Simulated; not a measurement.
# Ionisation energy and size from Sc to Zn

How do ionisation energy and radius run along this set of elements? Each needs two runs, the species and its ion; the difference of their energies is the Δ-SCF value.

The numbers are computed with a radial shooting solver on a logarithmic mesh, Libxc functionals (scalar-relativistic Kohn-Sham, r2SCAN, spin-unpolarised, spherical densities, finite nucleus), except any that are marked as measured or tabulated.

## (1) The system

```
species : Sc, Ti, V, Cr, Mn, Fe, Co, Ni, Cu, Zn
runs    : 20, each species and its next ion
```

## (2) Sc, [Ar] 3d1 4s2

Input:

```text
Z 21
configuration [Ar] 3d1 4s2
relativity scalar-relativistic
functional r2scan,r2scan
spin unpolarised
nucleus finite rms 3.5459 fm
c 137.035999084
```

## (3) Sc⁺, [Ar] 3d1 4s1

Changes since step 2:

```diff
@@ -1,3 +1,3 @@
 Z 21
-configuration [Ar] 3d1 4s2
+configuration [Ar] 3d1 4s1
 relativity scalar-relativistic
```

## (4) Ti, [Ar] 3d2 4s2

Input:

```text
Z 22
configuration [Ar] 3d2 4s2
relativity scalar-relativistic
functional r2scan,r2scan
spin unpolarised
nucleus finite rms 3.5921 fm
c 137.035999084
```

## (5) Ti⁺, [Ar] 3d2 4s1

Changes since step 4:

```diff
@@ -1,3 +1,3 @@
 Z 22
-configuration [Ar] 3d2 4s2
+configuration [Ar] 3d2 4s1
 relativity scalar-relativistic
```

## (6) V, [Ar] 3d3 4s2

Input:

```text
Z 23
configuration [Ar] 3d3 4s2
relativity scalar-relativistic
functional r2scan,r2scan
spin unpolarised
nucleus finite rms 3.6002 fm
c 137.035999084
```

## (7) V⁺, [Ar] 3d4

Changes since step 6:

```diff
@@ -1,3 +1,3 @@
 Z 23
-configuration [Ar] 3d3 4s2
+configuration [Ar] 3d4
 relativity scalar-relativistic
```

## (8) Cr, [Ar] 3d5 4s1

Input:

```text
Z 24
configuration [Ar] 3d5 4s1
relativity scalar-relativistic
functional r2scan,r2scan
spin unpolarised
nucleus finite rms 3.6452 fm
c 137.035999084
```

## (9) Cr⁺, [Ar] 3d5

Changes since step 8:

```diff
@@ -1,3 +1,3 @@
 Z 24
-configuration [Ar] 3d5 4s1
+configuration [Ar] 3d5
 relativity scalar-relativistic
```

## (10) Mn, [Ar] 3d5 4s2

Input:

```text
Z 25
configuration [Ar] 3d5 4s2
relativity scalar-relativistic
functional r2scan,r2scan
spin unpolarised
nucleus finite rms 3.7057 fm
c 137.035999084
```

## (11) Mn⁺, [Ar] 3d5 4s1

Changes since step 10:

```diff
@@ -1,3 +1,3 @@
 Z 25
-configuration [Ar] 3d5 4s2
+configuration [Ar] 3d5 4s1
 relativity scalar-relativistic
```

## (12) Fe, [Ar] 3d6 4s2

Input:

```text
Z 26
configuration [Ar] 3d6 4s2
relativity scalar-relativistic
functional r2scan,r2scan
spin unpolarised
nucleus finite rms 3.7377 fm
c 137.035999084
```

## (13) Fe⁺, [Ar] 3d6 4s1

Changes since step 12:

```diff
@@ -1,3 +1,3 @@
 Z 26
-configuration [Ar] 3d6 4s2
+configuration [Ar] 3d6 4s1
 relativity scalar-relativistic
```

## (14) Co, [Ar] 3d7 4s2

Input:

```text
Z 27
configuration [Ar] 3d7 4s2
relativity scalar-relativistic
functional r2scan,r2scan
spin unpolarised
nucleus finite rms 3.7875 fm
c 137.035999084
```

## (15) Co⁺, [Ar] 3d8

Changes since step 14:

```diff
@@ -1,3 +1,3 @@
 Z 27
-configuration [Ar] 3d7 4s2
+configuration [Ar] 3d8
 relativity scalar-relativistic
```

## (16) Ni, [Ar] 3d8 4s2

Input:

```text
Z 28
configuration [Ar] 3d8 4s2
relativity scalar-relativistic
functional r2scan,r2scan
spin unpolarised
nucleus finite rms 3.7757 fm
c 137.035999084
```

## (17) Ni⁺, [Ar] 3d9

Changes since step 16:

```diff
@@ -1,3 +1,3 @@
 Z 28
-configuration [Ar] 3d8 4s2
+configuration [Ar] 3d9
 relativity scalar-relativistic
```

## (18) Cu, [Ar] 3d10 4s1

Input:

```text
Z 29
configuration [Ar] 3d10 4s1
relativity scalar-relativistic
functional r2scan,r2scan
spin unpolarised
nucleus finite rms 3.8823 fm
c 137.035999084
```

## (19) Cu⁺, [Ar] 3d10

Changes since step 18:

```diff
@@ -1,3 +1,3 @@
 Z 29
-configuration [Ar] 3d10 4s1
+configuration [Ar] 3d10
 relativity scalar-relativistic
```

## (20) Zn, [Ar] 3d10 4s2

Input:

```text
Z 30
configuration [Ar] 3d10 4s2
relativity scalar-relativistic
functional r2scan,r2scan
spin unpolarised
nucleus finite rms 3.9283 fm
c 137.035999084
```

## (21) Zn⁺, [Ar] 3d10 4s1

Changes since step 20:

```diff
@@ -1,3 +1,3 @@
 Z 30
-configuration [Ar] 3d10 4s2
+configuration [Ar] 3d10 4s1
 relativity scalar-relativistic
```

What does the calculation give? Wanted: for each run, species; configuration; Δ-SCF; NIST; −ε(HOMO); its level; widest level; its <r>.

The runs gave:

| species | configuration | Δ-SCF (eV) | NIST (eV) | −ε(HOMO) (eV) | its level | widest level | its <r> (bohr) |
| --- | --- | --- | --- | --- | --- | --- | --- |
| Sc | [Ar] 3d1 4s2 | 6.951 | 6.561 (exp.) | 3.002 | 3d | 4s | 3.76 |
| Ti | [Ar] 3d2 4s2 | 7.425 | 6.828 (exp.) | 4.084 | 3d | 4s | 3.54 |
| V | [Ar] 3d3 4s2 | 7.181 | 6.746 (exp.) | 4.879 | 4s | 4s | 3.37 |
| Cr | [Ar] 3d5 4s1 | 6.639 | 6.767 (exp.) | 2.812 | 3d | 4s | 3.46 |
| Mn | [Ar] 3d5 4s2 | 8.517 | 7.434 (exp.) | 5.312 | 4s | 4s | 3.10 |
| Fe | [Ar] 3d6 4s2 | 8.832 | 7.902 (exp.) | 5.507 | 4s | 4s | 2.99 |
| Co | [Ar] 3d7 4s2 | 6.197 | 7.881 (exp.) | 5.693 | 4s | 4s | 2.89 |
| Ni | [Ar] 3d8 4s2 | 5.976 | 7.640 (exp.) | 5.873 | 4s | 4s | 2.80 |
| Cu | [Ar] 3d10 4s1 | 7.810 | 7.726 (exp.) | 4.523 | 4s | 4s | 2.95 |
| Zn | [Ar] 3d10 4s2 | 9.991 | 9.394 (exp.) | 6.220 | 4s | 4s | 2.65 |

Reference values: NIST Atomic Spectra Database, measured. By these runs, which need not match the measured order, Zn holds its electron most tightly (9.991 eV) and Ni least (5.976 eV); the widest outer orbital is the 4s of Sc. The Δ-SCF values miss the measured or semi-empirical entries by +1.0 % in the signed mean; the largest miss is -21.8 % (Ni). For Sc, Ti, Cr the highest level isn't the widest one, so −ε(HOMO) and <r> belong to different orbitals, and Δ-SCF follows the ion's typed configuration. Spin polarisation and multiplet splitting are left out, so open shells lie too high by an amount that depends on their filling.

**Sources of the measured values.**

From NIST Atomic Spectra Database: ionisation energy of Sc 6.56149 eV; ionisation energy of Ti 6.82812 eV; ionisation energy of V 6.74619 eV; ionisation energy of Cr 6.76651 eV; ionisation energy of Mn 7.43404 eV; ionisation energy of Fe 7.90247 eV; ionisation energy of Co 7.88101 eV; ionisation energy of Ni 7.63988 eV.

Time and hardware: 20 timed runs behind this needed 0.1 to 0.13 s of wall time each (median 0.12 s), on one thread (processor not recorded).
